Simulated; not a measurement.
# HfB: structure types compared, part 2 of 3

2 trial structures of HfB are relaxed, then compared.

DFT PBE, scalar-relativistic, plane waves, PAW.

## 7. Coarse relaxation (candidate B)

Contents of input.yaml:

```yaml
crystal:
  lattice:
    - [2.9242763071, 0.0, 0.0]
    - [0.0, 2.9242763071, 0.0]
    - [0.0, 0.0, 2.9242763071]
  atoms:
    - { symbol: Hf, position: [0.0, 0.0, 0.0] }
    - { symbol: B, position: [0.5, 0.5, 0.5] }
basis:
  ecutwfc: 420
kpoints:
  mp_grid: { grid: [6, 6, 6] }
hamiltonian:
  xc: pbe
scf:
  occupations: { method: gaussian, width: 0.1 }
  lower_state_search: "off"
output:
  forces: true
  stress: true
  eigenvalues: true
relax:
  adjacent_minimum: "off"
  f_tol: 0.04
  max_steps: 70
  cell: { stress_tol: 0.4 }
```

Launch:

```console
$ dft run input.yaml --threads 1 --pin off --max-ram 2560MiB --backend cpu --events-out ev --progress --plain --runs-dir out
```

What it wrote:

```text
Warning: RAYON_NUM_THREADS=1 ignored (pool sized by the plan → 1); use --threads N
Engine: dft, x86_64-unknown-linux-gnu
Pseudopotentials: kind: paw
Pseudopotential: Hf, paw, valence charge 26, recommended cutoff 420 eV (normal), Hf.paw
Pseudopotential: B, paw, valence charge 3, recommended cutoff 420 eV (normal), B.paw
Functional definition: PBE
  parameter kappa = 0.804
  parameter beta = 0.06672455060314922
  exchange = pbe_x(kappa = kappa, mu = beta*pi^2/3)
  correlation = pbe_c(beta = beta)
Crystal: 2 atoms, lattice volume = 25.007 Å³
Basis set: ecut = 420 eV, 461 PW (Γ), exchange–correlation on 40×40×40 points (8 copies of the dense FFT grid, shifted against one another)
Bands: 19, of which v1, the nominal top of the filled ones, is band 15 counted from 1 (14 counted from 0)
Symmetry: 48 space group operations
Space group: Pm-3m (ITA 221), of the structure as read, at distance tolerance 2.9e-5 Å
k-points: 20 of 216
Non-local potential: Hf, projectors of the file, l = 0: 3, l = 1: 2, l = 2: 2, l = 3: 3
Non-local potential: B, projectors of the file, l = 0: 2, l = 1: 2, l = 2: 1
PAW form: soft (Blöchl's): semilocal exchange-correlation on the pseudo side does not see the compensation charge
PAW one-centre angular grid: Hf, 590 points (default); XC on 64 Gauss nodes
PAW one-centre angular grid: B, 110 points (default); XC on 64 Gauss nodes
Initial density: superposition of atomic densities (neutral atoms: chi_scale 0, normalization atom), corrected by the library's trained network
Initial wavefunctions: pseudopotential atomic-orbital guess
Functional: x = pbe(κ = 0.804, μ = 0.2195149727645171), c = pbe(β = 0.06672455060314922)
SCF iter   1: F=—  HF=-15876.803973 eV  |F-HF|=—  |Δ(HF+E_count)|=         —  Δρ=6.54e-3  dr2=1.60e-2  ethr=1.77e-3  ⟨swp⟩=5.0  Hψ=1582  notcnv=0
preconditioner: auto → none  [metal: Δε(μ)=0.074 eV  Ē_g=17.947 eV  σ=0.100 eV  W_gap=0.37  n_scr=6 (ndim 8)  ℏωp=38.6 eV  f_vac=0.000  D(μ)=4.51/eV (n_scr^D=80)  sad-step TF]
SCF iter   2: F=—  HF=-15876.802899 eV  |F-HF|=—  |Δ(HF+E_count)|=   1.07e-3  Δρ=4.37e-3  dr2=7.76e-3  ethr=5.51e-5  ⟨swp⟩=1.2  Hψ=545  notcnv=0
SCF iter   3: F=—  HF=-15876.801998 eV  |F-HF|=—  |Δ(HF+E_count)|=   9.02e-4  Δρ=1.07e-3  dr2=3.07e-4  ethr=2.68e-5  ⟨swp⟩=2.0  Hψ=561  notcnv=0
SCF iter   4: F=—  HF=-15876.801512 eV  |F-HF|=—  |Δ(HF+E_count)|=   4.86e-4  Δρ=5.42e-4  dr2=2.74e-5  ethr=1.06e-6  ⟨swp⟩=2.1  Hψ=682  notcnv=0  defer=1
SCF iter   5: F=—  HF=-15876.801528 eV  |F-HF|=—  |Δ(HF+E_count)|=   1.66e-5  Δρ=5.55e-5  dr2=6.88e-7  ethr=9.44e-8  ⟨swp⟩=2.5  Hψ=702  notcnv=0  defer=1
SCF iter   6: F=—  HF=-15876.801528 eV  |F-HF|=—  |Δ(HF+E_count)|=   2.03e-7  Δρ=1.05e-5  dr2=6.55e-9  ethr=3.45e-10  ⟨swp⟩=6.7  Hψ=1944  notcnv=0
SCF iter   7: F=-15876.801528 eV  HF=-15876.801528 eV  |F-HF|=3.77e-10  |Δ(HF+E_count)|=   8.07e-8  Δρ=8.66e-7  dr2=6.01e-11  ethr=2.26e-11  ⟨swp⟩=4.4  Hψ=1330  notcnv=0
SCF 1 converged in 7 iterations: F = -15876.801528 eV  dr2 = 6.01e-11
relax step   1: F+E_penalty+E_count = -15876.80152805 eV  Δ(F+E_penalty+E_count) = +0.000e0 eV  max|allowed force component| = 1.561e-30 eV/Å  Δτ_max = 0.0000 Å  P = +15.557 GPa  Ω = 25.007 Å³  (7 SCF iters, dr2 threshold 1.00e-7 eV, accepted)
Crystal: 2 atoms, lattice volume = 28.845 Å³
Basis set: ecut = 420 eV, 587 PW (Γ), exchange–correlation on 40×40×40 points (8 copies of the dense FFT grid, shifted against one another)
Initial density: handed on by an earlier stage of this run
Initial wavefunctions: those handed on with the density
iter 1 solved again at ethr=1.42e-4 eV; its pass at ethr=3.10e-3 eV (dr2=4.12e-2 eV) is discarded
SCF iter   1: F=—  HF=-15876.863794 eV  |F-HF|=—  |Δ(HF+E_count)|=         —  Δρ=1.02e-2  dr2=4.26e-2  ethr=1.42e-4  ⟨swp⟩=1.9  Hψ=2385  notcnv=0
preconditioner: auto → none  [metal: Δε(μ)=0.067 eV  Ē_g=17.693 eV  σ=0.100 eV  W_gap=0.36  n_scr=6 (ndim 8)  ℏωp=35.9 eV  f_vac=0.000  D(μ)=3.59/eV (n_scr^D=56)]
SCF iter   2: F=—  HF=-15876.853236 eV  |F-HF|=—  |Δ(HF+E_count)|=   1.06e-2  Δρ=2.80e-3  dr2=2.67e-3  ethr=1.42e-4  ⟨swp⟩=2.5  Hψ=685  notcnv=0
SCF iter   3: F=—  HF=-15876.852760 eV  |F-HF|=—  |Δ(HF+E_count)|=   4.76e-4  Δρ=7.58e-4  dr2=8.59e-5  ethr=9.20e-6  ⟨swp⟩=2.0  Hψ=595  notcnv=0
SCF iter   4: F=—  HF=-15876.852720 eV  |F-HF|=—  |Δ(HF+E_count)|=   4.03e-5  Δρ=4.56e-4  dr2=2.70e-5  ethr=2.96e-7  ⟨swp⟩=2.0  Hψ=678  notcnv=0
iter 5 did not close the SCF: its close was put off for the readings that it lacked (scf_convergence_deferred on its scf_iter line)
SCF iter   5: F=-15876.852717 eV  HF=-15876.852717 eV  |F-HF|=3.12e-8  |Δ(HF+E_count)|=   2.94e-6  Δρ=1.82e-5  dr2=1.04e-7  ethr=9.30e-8  ⟨swp⟩=2.2  Hψ=667  notcnv=0
SCF iter   6: F=-15876.852717 eV  HF=-15876.852717 eV  |F-HF|=5.82e-11  |Δ(HF+E_count)|=   1.39e-8  Δρ=2.89e-6  dr2=1.48e-9  ethr=3.58e-10  ⟨swp⟩=3.5  Hψ=1845  notcnv=0
SCF 2 converged in 6 iterations: F = -15876.852717 eV  dr2 = 1.48e-9
relax step   2: F+E_penalty+E_count = -15876.85271710 eV  Δ(F+E_penalty+E_count) = -5.119e-2 eV  max|allowed force component| = 8.217e-32 eV/Å  Δτ_max = 0.0000 Å  P = -8.581 GPa  Ω = 28.845 Å³  energy of the carried Pulay correction = -2.639e-3 eV  (6 SCF iters, dr2 threshold 2.00e-7 eV, accepted)
Crystal: 2 atoms, lattice volume = 27.353 Å³
Basis set: ecut = 420 eV, 515 PW (Γ), exchange–correlation on 40×40×40 points (8 copies of the dense FFT grid, shifted against one another)
iter 1 solved again at ethr=1.71e-5 eV; its pass at ethr=3.10e-3 eV (dr2=4.97e-3 eV) is discarded
SCF iter   1: F=—  HF=-15876.900960 eV  |F-HF|=—  |Δ(HF+E_count)|=         —  Δρ=3.67e-3  dr2=5.12e-3  ethr=1.71e-5  ⟨swp⟩=1.9  Hψ=2280  notcnv=0
preconditioner: auto → none  [metal: Δε(μ)=0.052 eV  Ē_g=17.620 eV  σ=0.100 eV  W_gap=0.28  n_scr=6 (ndim 8)  ℏωp=36.9 eV  f_vac=0.000  D(μ)=3.86/eV (n_scr^D=56)]
SCF iter   2: F=—  HF=-15876.899689 eV  |F-HF|=—  |Δ(HF+E_count)|=   1.27e-3  Δρ=1.09e-3  dr2=3.95e-4  ethr=1.71e-5  ⟨swp⟩=2.5  Hψ=602  notcnv=0
SCF iter   3: F=—  HF=-15876.899612 eV  |F-HF|=—  |Δ(HF+E_count)|=   7.76e-5  Δρ=3.02e-4  dr2=1.53e-5  ethr=1.36e-6  ⟨swp⟩=2.0  Hψ=595  notcnv=0
SCF iter   4: F=—  HF=-15876.899580 eV  |F-HF|=—  |Δ(HF+E_count)|=   3.19e-5  Δρ=1.88e-4  dr2=4.06e-6  ethr=5.29e-8  ⟨swp⟩=2.0  Hψ=691  notcnv=0
SCF iter   5: F=—  HF=-15876.899584 eV  |F-HF|=—  |Δ(HF+E_count)|=   4.00e-6  Δρ=1.54e-5  dr2=3.60e-8  ethr=1.40e-8  ⟨swp⟩=2.3  Hψ=668  notcnv=0
SCF iter   6: F=-15876.899584 eV  HF=-15876.899584 eV  |F-HF|=7.65e-9  |Δ(HF+E_count)|=   7.95e-8  Δρ=1.96e-6  dr2=6.03e-10  ethr=1.24e-10  ⟨swp⟩=4.7  Hψ=1396  notcnv=0
SCF 3 converged in 6 iterations: F = -15876.899584 eV  dr2 = 6.03e-10
relax step   3: F+E_penalty+E_count = -15876.89958360 eV  Δ(F+E_penalty+E_count) = -4.687e-2 eV  max|allowed force component| = 1.068e-31 eV/Å  Δτ_max = 0.0000 Å  P = -0.949 GPa  Ω = 27.353 Å³  energy of the carried Pulay correction = -1.659e-3 eV  (6 SCF iters, dr2 threshold 2.00e-7 eV, accepted)
Crystal: 2 atoms, lattice volume = 27.178 Å³
iter 1 solved again at ethr=2.49e-7 eV; its pass at ethr=3.10e-3 eV (dr2=7.21e-5 eV) is discarded
SCF iter   1: F=—  HF=-15876.900213 eV  |F-HF|=—  |Δ(HF+E_count)|=         —  Δρ=4.65e-4  dr2=8.25e-5  ethr=2.49e-7  ⟨swp⟩=2.0  Hψ=2073  notcnv=0
preconditioner: auto → none  [metal: Δε(μ)=0.047 eV  Ē_g=17.679 eV  σ=0.100 eV  W_gap=0.26  n_scr=6 (ndim 8)  ℏωp=37.0 eV  f_vac=0.000  D(μ)=3.88/eV (n_scr^D=56)]
SCF iter   2: F=—  HF=-15876.900181 eV  |F-HF|=—  |Δ(HF+E_count)|=   3.24e-5  Δρ=1.41e-4  dr2=6.63e-6  ethr=2.49e-7  ⟨swp⟩=2.1  Hψ=484  notcnv=0
SCF iter   3: F=—  HF=-15876.900180 eV  |F-HF|=—  |Δ(HF+E_count)|=   1.06e-6  Δρ=3.14e-5  dr2=1.10e-7  ethr=2.29e-8  ⟨swp⟩=2.0  Hψ=654  notcnv=0
iter 4 did not close the SCF: its close was put off for the readings that it lacked (scf_convergence_deferred on its scf_iter line)
SCF iter   4: F=-15876.900180 eV  HF=-15876.900180 eV  |F-HF|=3.18e-8  |Δ(HF+E_count)|=   3.19e-8  Δρ=2.34e-5  dr2=7.02e-8  ethr=3.80e-10  ⟨swp⟩=2.0  Hψ=676  notcnv=0
iter 5 did not close the SCF: its close was put off for the readings that it lacked (scf_convergence_deferred on its scf_iter line)
SCF iter   5: F=-15876.900180 eV  HF=-15876.900180 eV  |F-HF|=1.74e-8  |Δ(HF+E_count)|=   4.51e-8  Δρ=8.18e-6  dr2=1.33e-8  ethr=2.42e-10  ⟨swp⟩=2.0  Hψ=590  notcnv=0
SCF iter   6: F=-15876.900180 eV  HF=-15876.900180 eV  |F-HF|=4.97e-10  |Δ(HF+E_count)|=   5.99e-9  Δρ=1.46e-6  dr2=4.58e-10  ethr=4.59e-11  ⟨swp⟩=2.1  Hψ=1351  notcnv=0
SCF 4 converged in 6 iterations: F = -15876.900180 eV  dr2 = 4.58e-10
relax step   4: F+E_penalty+E_count = -15876.90017974 eV  Δ(F+E_penalty+E_count) = -5.961e-4 eV  max|allowed force component| = 7.231e-31 eV/Å  Δτ_max = 0.0000 Å  P = +0.079 GPa  Ω = 27.178 Å³  energy of the carried Pulay correction = -1.540e-3 eV  (6 SCF iters, dr2 threshold 2.00e-7 eV, accepted)
Basis set: ecut = 420 eV, 515 PW (Γ), exchange–correlation on 48×48×48 points (8 copies of the dense FFT grid, shifted against one another)
Initial wavefunctions: pseudopotential atomic-orbital guess (no wavefunctions were taken with the density)
iter 1 solved again at ethr=1.01e-8 eV; its pass at ethr=3.10e-3 eV (dr2=2.93e-6 eV) is discarded
SCF iter   1: F=—  HF=-15876.902182 eV  |F-HF|=—  |Δ(HF+E_count)|=         —  Δρ=1.63e-4  dr2=9.57e-7  ethr=1.01e-8  ⟨swp⟩=3.2  Hψ=2744  notcnv=0
preconditioner: auto → none  [metal: Δε(μ)=0.047 eV  Ē_g=17.685 eV  σ=0.100 eV  W_gap=0.26  n_scr=6 (ndim 8)  ℏωp=37.0 eV  f_vac=0.000  D(μ)=3.88/eV (n_scr^D=56)]
SCF iter   2: F=—  HF=-15876.902184 eV  |F-HF|=—  |Δ(HF+E_count)|=   1.63e-6  Δρ=9.09e-5  dr2=5.26e-7  ethr=3.30e-9  ⟨swp⟩=2.8  Hψ=748  notcnv=0
SCF iter   3: F=—  HF=-15876.902185 eV  |F-HF|=—  |Δ(HF+E_count)|=   6.30e-7  Δρ=5.05e-5  dr2=8.71e-8  ethr=1.81e-9  ⟨swp⟩=2.0  Hψ=673  notcnv=0
SCF iter   4: F=—  HF=-15876.902185 eV  |F-HF|=—  |Δ(HF+E_count)|=   4.60e-7  Δρ=1.18e-5  dr2=5.22e-9  ethr=3.00e-10  ⟨swp⟩=3.0  Hψ=630  notcnv=0
iter 5 did not close the SCF: its close was put off for the readings that it lacked (scf_convergence_deferred on its scf_iter line)
SCF iter   5: F=-15876.902185 eV  HF=-15876.902185 eV  |F-HF|=1.78e-10  |Δ(HF+E_count)|=   2.68e-8  Δρ=1.04e-6  dr2=4.68e-11  ethr=1.80e-11  ⟨swp⟩=2.0  Hψ=565  notcnv=0
SCF iter   6: F=-15876.902185 eV  HF=-15876.902185 eV  |F-HF|=7.28e-12  |Δ(HF+E_count)|=  1.91e-10  Δρ=5.02e-8  dr2=1.35e-13  ethr=1.00e-12  ⟨swp⟩=2.5  Hψ=1242  notcnv=0
SCF 5 converged in 6 iterations: F = -15876.902185 eV  dr2 = 1.35e-13
relax step   5: F+E_penalty+E_count = -15876.90218519 eV  Δ(F+E_penalty+E_count) = -2.005e-3 eV  max|allowed force component| = 1.233e-31 eV/Å  Δτ_max = 0.0000 Å  P = +0.150 GPa  Ω = 27.178 Å³  stress off target by 1.50e-1 GPa  SCF on the basis re-selected at this cell (its energy is not comparable with the rows above)  (6 SCF iters)
basis re-selected at this cell: Δ(F+E_penalty+E_count) = -2.005e-3 eV, ΔP = +0.071 GPa vs the last step (what re-selecting the basis moved, of the pressure what is left beyond the Pulay correction that the steps carried, after the strain that the cell walked since its last selection, with what the two solves' SCF thresholds leave and, on support functions, any second-order correction that the steps lacked; it is no measure of the basis error at this ecutwfc). The dense FFT grid was sized anew with the basis: this SCF ran on 24×24×24 points, the steps before it on 20×20×20, so part of this shift can come from that change (see relax.cell in the input reference). This SCF's stress stands 1.50e-1 GPa from its target on what of the cell is left free (relax.cell.stress_tol is 4.00e-1 GPa) and its largest allowed force component is 1.23e-31 eV/Å (relax.f_tol is 4.00e-2 eV/Å): within both
SCF converged after 6 iterations
Free energy (F): -15876.902185 eV
Harris-Foulkes:  -15876.902185 eV  (|F-HF|=7.28e-12)
Internal energy: -15876.882801 eV  (E = F + TS)
E sigma→0 (E₀):  -15876.892493 eV
Entropy (-TS):   -0.019384 eV (-9.692 meV/atom)
Fermi energy:    19.248790 eV
--- Per-component energies (eV) ---
  E_band       = 58.203215
  E_kinetic    = 469.617811
  E_local      = -5350.648909  (includes V_loc(G=0)·N_el)
  E_nonlocal   = -1231.411774
  E_hartree    = 2527.665521
  E_xc         = -331.869376
  E_vxc        = -304.020774  (∫ρ·V_xc dr)
  E_paw        = -7006.448700  (= ΣΔE_a)
  E_vpaw       = 1419.335823  (= ΣTr[D̂ρ^β])
  E_aug_tail   = -0.000004  (compensation charges beyond the density's cutoff)
  E_ewald      = -4953.787370
  E_smearing   = -0.019384  (= −TS)
  E_closure    = -0.000000  (closes the sum)
  Σ components = -15876.902185   (vs F -15876.902185, Δ=0.00e0)
--- Forces (eV/Å), atoms counted from 1 ---
  atom   1  Hf    -0.00000000     0.00000000    -0.00000000
  atom   2  B     -0.00000000     0.00000000    -0.00000000
  max |Σ_I F_I| component: 1.38e-30 eV/Å
--- Stress (GPa, compression-positive) ---
        0.149753       0.000000       0.000000
        0.000000       0.149753       0.000000
        0.000000       0.000000       0.149753
  P = ⅓ Tr σ = 0.1498 GPa (1.498 kbar)
--- Band table (eV; the first three rows and the last of 20) ---
  k-point 0: bands = ["-42.6452", "-11.0391", "-11.0391", "-11.0391", "7.4281", "7.4281", "7.4281", "7.4547", "7.4547", "7.4547", "7.4590", "8.4663", "17.3106", "17.3106", "21.5885", "21.5885", "21.5885", "24.4879", "24.4879"]
  k-point 1: bands = ["-42.6348", "-11.2355", "-11.0210", "-11.0210", "7.4218", "7.4334", "7.4334", "7.4346", "7.4560", "7.4619", "7.4619", "9.0377", "16.9767", "17.5513", "20.6123", "20.6123", "21.5459", "24.6075", "25.5235"]
  k-point 2: bands = ["-42.6140", "-11.6102", "-10.9848", "-10.9848", "7.3975", "7.4094", "7.4400", "7.4400", "7.4499", "7.4816", "7.4816", "10.5501", "15.0937", "18.1036", "19.3559", "19.3559", "23.6090", "24.8602", "27.2040"]
  k-point 19: bands = ["-42.5234", "-11.5689", "-11.5689", "-11.5689", "7.3771", "7.4320", "7.4320", "7.4320", "7.4737", "7.4737", "7.4737", "14.3969", "14.3969", "14.3969", "16.2492", "26.2866", "26.2866", "26.2866", "27.1366"]
--- Relaxed structure (4 steps of the walk, 4 accepted, 1 SCFs on fresh bases) ---
  F+E_penalty+E_count = -15876.90218519 eV   max|allowed force component| = 1.233e-31 eV/Å   (the final SCF, on the basis selected at the relaxed cell)
  cell:  # Å, volume = 27.1778 Å³
    - [3.006572112953091, 1.1234591342258887e-34, -1.2197556314452493e-33]
    - [1.1234591342258887e-34, 3.0065721129530916, -1.2839532962581572e-34]
    - [-1.733336949948512e-33, -1.2839532962581572e-34, 3.006572112953091]
  atoms:
    - { symbol: Hf, position: [-8.232506704785135e-36, 4.630892036976051e-50, -1.3720844507975031e-36] }
    - { symbol: B, position: [0.5, 0.49999999999999994, 0.5] }
```

Wall time 23 s (1 thread of an x86-64 CPU, shared host); peak memory 0.32 GiB.

The steps of the relaxation:

```csv
step,energy from step 1 (eV/cell),largest force component (eV/Å),pressure (GPa),volume (Å³)
1,0.0000,0.0000,15.56,25.01
2,-0.0512,0.0000,-8.58,28.85
3,-0.0981,0.0000,-0.95,27.35
4,-0.0987,0.0000,0.08,27.18
5,-0.1007,0.0000,0.15,27.18
```

Step 1 is the start. Step 5 repeats the geometry before it on a plane-wave basis chosen anew for that cell, so its energy need not be comparable with the rows above.

|  | before | after | change |
| --- | --- | --- | --- |
| a (Å) | 2.924 | 3.007 | +2.8 % |
| b (Å) | 2.924 | 3.007 | +2.8 % |
| c (Å) | 2.924 | 3.007 | +2.8 % |
| volume (Å³/atom) | 12.50 | 13.59 | +8.7 % |
| shortest distance (Å) | 2.532 | 2.604 | +2.8 % |
| space group (0.01 Å) | Pm-3m | Pm-3m | same |

Forces and stress were held to the start's 48 operations: a distortion of lower symmetry was not tested.

[end of part 2 of 3]
